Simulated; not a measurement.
# SiO2: Zn on a Si site

Aim: put Zn on a Si site into a supercell of SiO2 (P4_32_12 host), relax it, and see where its spin, its levels and any extra charge sit.

Computed with an electronic-structure code (DFT PBE, scalar-relativistic, plane waves, PAW, unless a step's input says otherwise).

## (1) Starting point

It takes space group P4_32_12 (No. 96, tetragonal). The conventional cell has a = 4.933 Å, b = 4.933 Å, c = 6.465 Å, α = 90.00°, β = 90.00°, γ = 90.00°. Si (site symmetry 2) is surrounded by 4 O at 1.62 Å. O (site symmetry 1) has 2 Si at 1.62 Å in its first shell of neighbours.

As a file:

```xyz
48
Lattice="-4.9329 4.9329 6.4645 4.9329 -4.9329 6.4645 4.9329 4.9329 -6.4645" Properties=species:S:1:pos:R:3 pbc="T T T"
Si   -0.8992    4.0337    3.2323
Si    4.0337   -0.8992    3.2323
Si    4.0337    4.0337   -3.2323
Si    4.0337    4.0337    3.2323
Si   -1.5672    1.5672    8.0806
Si    3.3657   -3.3657    8.0806
Si    3.3657    1.5672    1.6161
Si    3.3657    1.5672    8.0806
Si    0.8992    0.8992    0.0000
Si    0.8992    0.8992    6.4645
Si    0.8992    5.8321    0.0000
Si    5.8321    0.8992    0.0000
Si   -3.3657    3.3657    4.8484
Si    1.5672   -1.5672    4.8484
Si    1.5672    3.3657   -1.6161
Si    1.5672    3.3657    4.8484
O     1.3237    1.7984   -1.2804
O     1.3237    1.7984    5.1841
O     1.3237    6.7313   -1.2804
O     6.2566    1.7984   -1.2804
O     0.6681    3.7901    3.5680
O     5.6010   -1.1428    3.5680
O     5.6010    3.7901   -2.8965
O     5.6010    3.7901    3.5680
O    -1.3237    3.1345    1.9518
O    -1.3237    3.1345    8.4163
O    -1.3237    8.0674    1.9518
O     3.6092    3.1345    1.9518
O    -0.6681    1.1428    6.8002
O     4.2648   -3.7901    6.8002
O     4.2648    1.1428    0.3357
O     4.2648    1.1428    6.8002
O    -1.1428    5.6010    2.8965
O     3.7901    0.6681    2.8965
O     3.7901    5.6010   -3.5680
O     3.7901    5.6010    2.8965
O    -1.7984    3.6092    4.5127
O     3.1345   -1.3237    4.5127
O     3.1345    3.6092   -1.9518
O     3.1345    3.6092    4.5127
O    -3.7901    4.2648    6.1288
O     1.1428   -0.6681    6.1288
O     1.1428    4.2648   -0.3357
O     1.1428    4.2648    6.1288
O     1.7984    1.3237    1.2804
O     1.7984    1.3237    7.7449
O     1.7984    6.2566    1.2804
O     6.7313    1.3237    1.2804
```

The runs take a perfect supercell of 48 atoms; the defect goes to fractional position (0.659, 0.159, 0.318).

## (2) The perfect supercell

input.yaml

```yaml
crystal:
  lattice:
    - [-4.9329, 4.9329, 6.4645]
    - [4.9329, -4.9329, 6.4645]
    - [4.9329, 4.9329, -6.4645]
  atoms:
    - { symbol: Si, position: [0.658853, 0.158852, 0.317705] }
    - { symbol: Si, position: [0.158852, 0.658853, 0.317705] }
    - { symbol: Si, position: [0.158852, 0.158852, 0.817705] }
    - { symbol: Si, position: [0.658853, 0.658853, 0.817705] }
    - { symbol: Si, position: [0.783853, 0.466148, 0.0] }
    - { symbol: Si, position: [0.283852, 0.966147, 0.0] }
    - { symbol: Si, position: [0.283852, 0.466148, 0.5] }
    - { symbol: Si, position: [0.783853, 0.966147, 0.5] }
    - { symbol: Si, position: [0.091148, 0.091148, 0.182295] }
    - { symbol: Si, position: [0.591148, 0.591148, 0.182295] }
    - { symbol: Si, position: [0.591148, 0.091148, 0.682295] }
    - { symbol: Si, position: [0.091148, 0.591148, 0.682295] }
    - { symbol: Si, position: [0.716147, 0.033853, 0.0] }
    - { symbol: Si, position: [0.216148, 0.533853, 0.0] }
    - { symbol: Si, position: [0.216148, 0.033853, 0.5] }
    - { symbol: Si, position: [0.716147, 0.533853, 0.5] }
    - { symbol: O, position: [0.08325, 0.035135, 0.316455] }
    - { symbol: O, position: [0.58325, 0.535135, 0.316455] }
    - { symbol: O, position: [0.58325, 0.035135, 0.816455] }
    - { symbol: O, position: [0.08325, 0.535135, 0.816455] }
    - { symbol: O, position: [0.660135, 0.34368, 0.451885] }
    - { symbol: O, position: [0.160135, 0.84368, 0.451885] }
    - { symbol: O, position: [0.160135, 0.34368, 0.951885] }
    - { symbol: O, position: [0.660135, 0.84368, 0.951885] }
    - { symbol: O, position: [0.46868, 0.016795, 0.183545] }
    - { symbol: O, position: [0.96868, 0.516795, 0.183545] }
    - { symbol: O, position: [0.96868, 0.016795, 0.683545] }
    - { symbol: O, position: [0.46868, 0.516795, 0.683545] }
    - { symbol: O, position: [0.641795, 0.45825, 0.048115] }
    - { symbol: O, position: [0.141795, 0.95825, 0.048115] }
    - { symbol: O, position: [0.141795, 0.45825, 0.548115] }
    - { symbol: O, position: [0.641795, 0.95825, 0.548115] }
    - { symbol: O, position: [0.79175, 0.108205, 0.451885] }
    - { symbol: O, position: [0.29175, 0.608205, 0.451885] }
    - { symbol: O, position: [0.29175, 0.108205, 0.951885] }
    - { symbol: O, position: [0.79175, 0.608205, 0.951885] }
    - { symbol: O, position: [0.714865, 0.16675, 0.183545] }
    - { symbol: O, position: [0.214865, 0.66675, 0.183545] }
    - { symbol: O, position: [0.214865, 0.16675, 0.683545] }
    - { symbol: O, position: [0.714865, 0.66675, 0.683545] }
    - { symbol: O, position: [0.90632, 0.089865, 0.048115] }
    - { symbol: O, position: [0.40632, 0.589865, 0.048115] }
    - { symbol: O, position: [0.40632, 0.089865, 0.548115] }
    - { symbol: O, position: [0.90632, 0.589865, 0.548115] }
    - { symbol: O, position: [0.233205, 0.28132, 0.316455] }
    - { symbol: O, position: [0.733205, 0.78132, 0.316455] }
    - { symbol: O, position: [0.733205, 0.28132, 0.816455] }
    - { symbol: O, position: [0.233205, 0.78132, 0.816455] }
basis:
  ecutwfc: 420
  fft_grid_basis: typed
kpoints:
  mp_grid: { grid: [2, 2, 2] }
hamiltonian:
  xc: pbe
  pseudopotentials: { kind: paw }
scf:
  occupations: { method: gaussian, width: 0.05 }
output:
  forces: true
  stress: false
  eigenvalues: true
  bader: false
  write_density: true
  volumetric_format: npy
```

Command:

```bash
$ dft run input.yaml --threads 4 --pin off --max-ram 10240MiB --backend cpu --events-out ev --progress --plain --runs-dir out
```

Output (excerpt; [...] marks lines left out):

```text
Warning: the atoms were moved onto the symmetric positions of the space group found under crystal.symmetry.tolerance 1.0e-5 (fractional; no operation is sought that the atoms, as they stand in a round, miss by more than twice it, and no atom is moved by as much as it), and the run uses [...]
Warning: RAYON_NUM_THREADS=4 ignored (pool sized by the plan → 4); use --threads N
[...]
Pseudopotentials: kind: paw
Pseudopotential: Si, paw, valence charge 4, recommended cutoff 420 eV (normal), Si.paw
Pseudopotential: O, paw, valence charge 6, recommended cutoff 420 eV (normal), O.paw
Functional definition: PBE
[...]
Crystal: 48 atoms, lattice volume = 629.216 Å³
Basis set: ecut = 420 eV, 12345 PW (Γ), exchange–correlation on 128×128×128 points (8 copies of the dense FFT grid, shifted against one another)
[...]
k-points: 4 of 8
[...]
SCF iter   1: F=—  HF=-28384.418584 eV  |F-HF|=—  |Δ(HF+E_count)|=         —  Δρ=1.17e-3  dr2=2.31e-3  ethr=1.77e-3  ⟨swp⟩=6.0  Hψ=3325  notcnv=0  defer=81
[...]
SCF iter   6: F=-28384.442206 eV  HF=-28384.442206 eV  |F-HF|=5.36e-8  |Δ(HF+E_count)|=   3.35e-6  Δρ=3.65e-6  dr2=6.84e-8  ethr=3.91e-11  ⟨swp⟩=10.8  Hψ=3117  notcnv=0
[...]
SCF converged after 6 iterations
Free energy (F): -28384.442206 eV
[...]
E sigma→0 (E₀):  -28384.442206 eV
Fermi energy:    5.081866 eV
[...]
--- Forces (eV/Å), atoms counted from 1 ---
  atom   1  Si    -0.02399685    -0.02399685     0.00000000
  atom   2  Si    -0.02399685    -0.02399685    -0.00000000
  atom   3  Si    -0.02399685    -0.02399685     0.00000000
  atom   4  Si    -0.02399685    -0.02399685    -0.00000000
  atom   5  Si     0.02399685    -0.02399685    -0.00000000
  atom   6  Si     0.02399685    -0.02399685     0.00000000
  atom   7  Si     0.02399685    -0.02399685     0.00000000
  atom   8  Si     0.02399685    -0.02399685     0.00000000
[...]
--- Band table (eV) ---
[...]
```

It took 5.5 s on 4 threads of Arm Neoverse V2, shared host; peak memory 2.2 GiB.

## (3) Relaxing the defect cell


Changes to input.yaml since step 2:

```diff
@@ -6,3 +6,3 @@
   atoms:
-    - { symbol: Si, position: [0.658853, 0.158852, 0.317705] }
+    - { symbol: Zn, position: [0.6695527258, 0.1708836825, 0.3278222688], spin: 0.5 }
     - { symbol: Si, position: [0.158852, 0.658853, 0.317705] }
@@ -11,5 +11,5 @@
     - { symbol: Si, position: [0.783853, 0.466148, 0.0] }
-    - { symbol: Si, position: [0.283852, 0.966147, 0.0] }
+    - { symbol: Si, position: [0.2823881541, 0.9659472147, 0.003282676] }
     - { symbol: Si, position: [0.283852, 0.466148, 0.5] }
-    - { symbol: Si, position: [0.783853, 0.966147, 0.5] }
+    - { symbol: Si, position: [0.7844914719, 0.9665077568, 0.5082275991] }
     - { symbol: Si, position: [0.091148, 0.091148, 0.182295] }
@@ -18,6 +18,6 @@
     - { symbol: Si, position: [0.091148, 0.591148, 0.682295] }
-    - { symbol: Si, position: [0.716147, 0.033853, 0.0] }
+    - { symbol: Si, position: [0.7160502502, 0.0303748016, -0.0022790428] }
     - { symbol: Si, position: [0.216148, 0.533853, 0.0] }
     - { symbol: Si, position: [0.216148, 0.033853, 0.5] }
-    - { symbol: Si, position: [0.716147, 0.533853, 0.5] }
+    - { symbol: Si, position: [0.7121236545, 0.5301244662, 0.4995296483] }
     - { symbol: O, position: [0.08325, 0.035135, 0.316455] }
@@ -26,3 +26,3 @@
     - { symbol: O, position: [0.08325, 0.535135, 0.816455] }
-    - { symbol: O, position: [0.660135, 0.34368, 0.451885] }
+    - { symbol: O, position: [0.665937364, 0.3384356543, 0.4520597935], spin: 0.5 }
     - { symbol: O, position: [0.160135, 0.84368, 0.451885] }
@@ -30,3 +30,3 @@
     - { symbol: O, position: [0.660135, 0.84368, 0.951885] }
-    - { symbol: O, position: [0.46868, 0.016795, 0.183545] }
+    - { symbol: O, position: [0.4691346334, 0.0233377959, 0.1850216097], spin: 0.5 }
     - { symbol: O, position: [0.96868, 0.516795, 0.183545] }
@@ -38,3 +38,3 @@
     - { symbol: O, position: [0.641795, 0.95825, 0.548115] }
-    - { symbol: O, position: [0.79175, 0.108205, 0.451885] }
+    - { symbol: O, position: [0.7914801678, 0.1040948374, 0.4459316794], spin: 0.5 }
     - { symbol: O, position: [0.29175, 0.608205, 0.451885] }
@@ -42,3 +42,3 @@
     - { symbol: O, position: [0.79175, 0.608205, 0.951885] }
-    - { symbol: O, position: [0.714865, 0.16675, 0.183545] }
+    - { symbol: O, position: [0.7200390927, 0.1689528483, 0.1863512352], spin: 0.5 }
     - { symbol: O, position: [0.214865, 0.66675, 0.183545] }
@@ -54,2 +54,4 @@
     - { symbol: O, position: [0.233205, 0.78132, 0.816455] }
+magnetization:
+  spin_polarized: true
 basis:
@@ -67,5 +69,10 @@
   stress: false
-  eigenvalues: true
+  eigenvalues: false
   bader: false
-  write_density: true
+  write_density: false
   volumetric_format: npy
+  populations: true
+relax:
+  adjacent_minimum: "off"
+  max_steps: 30
+  f_tol: 0.05
```

Command:

```bash
$ dft run input.yaml --threads 4 --pin off --max-ram 10240MiB --backend cpu --events-out ev --progress --plain --runs-dir out
```

Output:

```text
settings of this run that can trade accuracy for cost: output.eigenvalues: false. Do not mix this run's numbers with those of runs without the same settings; the input reference describes each key
Warning: RAYON_NUM_THREADS=4 ignored (pool sized by the plan → 4); use --threads N
Engine: dft, aarch64-unknown-linux-gnu
[... 1 set-up line as earlier in the session ...]
Pseudopotential: Zn, paw, valence charge 12, recommended cutoff 420 eV (normal), Zn.paw
[... 3 set-up lines as earlier in the session ...]
  parameter kappa = 0.804
  parameter beta = 0.06672455060314922
  exchange = pbe_x(kappa = kappa, mu = beta*pi^2/3)
  correlation = pbe_c(beta = beta)
Crystal: 48 atoms, lattice volume = 629.216 Å³
Basis set: ecut = 420 eV, 12345 PW (Γ), exchange–correlation on 128×128×128 points (8 copies of the dense FFT grid, shifted against one another)
Bands: 182, of which v1, the nominal top of the filled ones, is band 132 counted from 1 (131 counted from 0)
Symmetry: 1 space group operations
Space group: P1 (ITA 1), of the structure as read, at distance tolerance 8.6e-5 Å
Magnetic group: BNS 1.1 (UNI 1), of the structure as read, at distance tolerance 8.6e-5 Å
k-points: 8
Non-local potential: Zn, projectors of the file, l = 0: 2, l = 1: 2, l = 2: 3, l = 3: 1
Non-local potential: Si, projectors of the file, l = 0: 2, l = 1: 2, l = 2: 2
Non-local potential: O, projectors of the file, l = 0: 2, l = 1: 2, l = 2: 1
PAW form: soft (Blöchl's): semilocal exchange-correlation on the pseudo side does not see the compensation charge
PAW one-centre angular grid: Zn, 590 points (default); XC on 64 Gauss nodes
PAW one-centre angular grid: Si, 110 points (default); XC on 64 Gauss nodes
PAW one-centre angular grid: O, 110 points (default); XC on 64 Gauss nodes
Initial density: superposition of atomic densities (chi_scale 0.1, normalization cell, long waves kept (reshape's long-wave potential 0.36 eV rms))
Starting moments: Σ|m| = 2.5 μB on 5 of 48 sites
Initial wavefunctions: pseudopotential atomic-orbital guess
Functional: x = pbe(κ = 0.804, μ = 0.2195149727645171), c = pbe(β = 0.06672455060314922)
SCF iter   1: F=—  HF=-31081.423108 eV  |F-HF|=—  |Δ(HF+E_count)|=         —  Δρ=7.19e-2 (↑5.81e-2 ↓7.19e-2)  dr2=1.07e2  dr2_m=1.24e0  M=0.225 μB ∫|m|=0.488 μB  β_m=0.30  ethr=3.10e-3  ⟨swp⟩=6.0  Hψ=13120  notcnv=0  defer=183
preconditioner: auto → Kerker (q_TF=auto, 2.361 Å⁻¹)  [metal: Δε(μ)=0.017 eV  Ē_g=17.970 eV  σ=0.050 eV  W_gap=0.19  n_scr=152 (ndim 8)  ℏωp=24.1 eV  f_vac=0.045  D(μ)=21.14/eV (n_scr^D=160)]
spin=Collinear: Kerker preconditioning applied to the charge; magnetization (m = ρ↑ − ρ↓) channel mixes plain (no charge-response kernel on spin).
SCF iter   2: F=—  HF=-31061.535641 eV  |F-HF|=—  |Δ(HF+E_count)|=    1.99e1  Δρ=3.50e-2 (↑3.45e-2 ↓3.50e-2)  dr2=3.05e1  dr2_m=1.73e-1  M=2.000 μB ∫|m|=2.039 μB  β_m=0.30  ethr=3.10e-3  ⟨swp⟩=2.6  Hψ=5631  notcnv=0  defer=674
SCF iter   3: F=—  HF=-31054.509016 eV  |F-HF|=—  |Δ(HF+E_count)|=    7.03e0  Δρ=1.81e-2 (↑1.65e-2 ↓1.81e-2)  dr2=6.33e0  dr2_m=7.79e-2  M=1.868 μB ∫|m|=1.926 μB  β_m=0.30  ethr=3.10e-3  ⟨swp⟩=2.5  Hψ=5395  notcnv=0  defer=674
SCF iter   4: F=—  HF=-31054.083134 eV  |F-HF|=—  |Δ(HF+E_count)|=   4.26e-1  Δρ=1.34e-2 (↑1.23e-2 ↓1.34e-2)  dr2=2.67e0  dr2_m=6.04e-2  M=2.000 μB ∫|m|=2.052 μB  β_m=0.30  ethr=2.40e-3  ⟨swp⟩=1.6  Hψ=2250  notcnv=0  defer=674
SCF iter   5: F=—  HF=-31054.015586 eV  |F-HF|=—  |Δ(HF+E_count)|=   6.75e-2  Δρ=6.65e-3 (↑4.46e-3 ↓6.65e-3)  dr2=7.56e-1  dr2_m=6.90e-2  M=2.000 μB ∫|m|=2.062 μB  β_m=0.30  ethr=1.01e-3  ⟨swp⟩=2.0  Hψ=5028  notcnv=0  defer=674
SCF iter   6: F=—  HF=-31054.070446 eV  |F-HF|=—  |Δ(HF+E_count)|=   5.49e-2  Δρ=5.18e-3 (↑3.09e-3 ↓5.18e-3)  dr2=3.06e-1  dr2_m=5.67e-2  M=2.000 μB ∫|m|=2.063 μB  β_m=0.30  ethr=2.86e-4  ⟨swp⟩=2.2  Hψ=2387  notcnv=0  defer=674
[... 121 lines left out ...]
    - { symbol: O, position: [0.5824813898799776, 0.016386166773844718, 0.7968424573095532] }
    - { symbol: O, position: [0.08511619352077616, 0.5363489028863775, 0.817466240804859] }
    - { symbol: O, position: [0.62623105497157, 0.35964818110461455, 0.4694130350038317] }
    - { symbol: O, position: [0.16048938870367074, 0.8418858245601762, 0.45069071044318937] }
    - { symbol: O, position: [0.1658337470327607, 0.3436792183346655, 0.9516927912603796] }
    - { symbol: O, position: [0.6585003985351299, 0.848148360856213, 0.963221091916898] }
    - { symbol: O, position: [0.4576140527924415, -0.018587148820871063, 0.16424015647191206] }
    - { symbol: O, position: [0.9676110116218262, 0.5156974993642104, 0.18191162834336935] }
    - { symbol: O, position: [0.9818514702263199, 0.01092157679268338, 0.6955510510705017] }
    - { symbol: O, position: [0.4632858857193083, 0.5217633888054878, 0.6878626382370692] }
    - { symbol: O, position: [0.6398968478317216, 0.45334862262832876, 0.050188153317873074] }
    - { symbol: O, position: [0.13998375953048403, 0.9589880752141787, 0.04712844591139087] }
    - { symbol: O, position: [0.1322800793985269, 0.4558432617609053, 0.5395629416309309] }
    - { symbol: O, position: [0.6511487486348105, 0.9642460869437772, 0.5416717046443263] }
    - { symbol: O, position: [0.8405520447960465, 0.10895713837095625, 0.46792867640965274] }
    - { symbol: O, position: [0.2925583056582459, 0.6087587081267718, 0.45026140747801546] }
    - { symbol: O, position: [0.3050999057756212, 0.11536546662233144, 0.9645863717449734] }
    - { symbol: O, position: [0.786664748742929, 0.6082468887747753, 0.9517940123959681] }
    - { symbol: O, position: [0.7025389970369895, 0.18042114849776533, 0.16420286076228333] }
    - { symbol: O, position: [0.21657552670912913, 0.666797347027678, 0.18178658116656113] }
    - { symbol: O, position: [0.22679102507060941, 0.16627625006307564, 0.6890529168792443] }
    - { symbol: O, position: [0.7154693746147307, 0.6857503829889373, 0.6962768393208738] }
    - { symbol: O, position: [0.9064033613335714, 0.09050292546008543, 0.05057969845620153] }
    - { symbol: O, position: [0.41168787966258197, 0.5951649786398374, 0.04871353878391224] }
    - { symbol: O, position: [0.4093346582984439, 0.08509319810778948, 0.5403320930649014] }
    - { symbol: O, position: [0.8895921115771341, 0.5741457264097313, 0.5394013953150597] }
    - { symbol: O, position: [0.2337494529183734, 0.2832835867290186, 0.3178438031595641] }
    - { symbol: O, position: [0.7463734307343857, 0.7772781124878616, 0.32160495721585775] }
    - { symbol: O, position: [0.7344936614318672, 0.2813417743746655, 0.8179387469488055] }
    - { symbol: O, position: [0.21222561619942257, 0.7805043599458795, 0.7947090725497161] }
--- Löwdin populations: 48 sites ---
  site symbol       q [e]    m [muB]
     0     Zn     10.3301     0.1377
     1     Si      2.2103    -0.0001
     2     Si      2.2159    -0.0018
     3     Si      2.2164    -0.0018
     4     Si      2.2096    -0.0003
     5     Si      2.2374    -0.0121
     6     Si      2.2110    -0.0003
     7     Si      2.2444    -0.0082
     8     Si      2.2076    -0.0026
     9     Si      2.2119    -0.0014
    10     Si      2.2116    -0.0013
    11     Si      2.2101    -0.0013
    12     Si      2.2358    -0.0119
    13     Si      2.2098    -0.0003
    14     Si      2.2110    -0.0003
    15     Si      2.2446    -0.0080
    16      O      6.7788     0.0040
    17      O      6.7713     0.0277
    18      O      6.7751     0.0288
    19      O      6.7839     0.0033
    20      O      6.8085     0.3255
    21      O      6.7838     0.0006
    22      O      6.7829     0.0009
    23      O      6.7776     0.0053
    24      O      6.7470     0.4471
    25      O      6.7838     0.0007
    26      O      6.7699     0.0404
    27      O      6.7795     0.0030
    28      O      6.7783     0.0030
    29      O      6.7615     0.0599
    30      O      6.7825     0.0016
    31      O      6.7812     0.0123
    32      O      6.8059     0.3299
    33      O      6.7837     0.0006
    34      O      6.7772     0.0052
    35      O      6.7829     0.0009
    36      O      6.7468     0.4485
    37      O      6.7837     0.0007
    38      O      6.7800     0.0026
    39      O      6.7698     0.0386
    40      O      6.7636     0.0558
    41      O      6.7783     0.0027
    42      O      6.7823     0.0019
    43      O      6.7809     0.0130
    44      O      6.7787     0.0037
    45      O      6.7718     0.0274
    46      O      6.7835     0.0035
    47      O      6.7760     0.0264
  spilling = 0.013227 (of n_electrons = 264.000000)
settings of this run that can trade accuracy for cost: output.eigenvalues: false. Do not mix this run's numbers with those of runs without the same settings; the input reference describes each key
```

Run time: 5.4 min. Hardware: 4 threads of Arm Neoverse V2, shared host; peak memory 3.2 GiB.

```csv
step,energy from step 1 (eV),largest force component (eV/Å)
1,0.000,15.328
2,-2.743,6.846
3,-4.157,2.136
4,-4.423,0.209
5,-4.262,0.631
6,-4.431,0.146
7,-4.441,0.064
8,-4.443,0.034
```

(Part 1 of 4 ends here.)
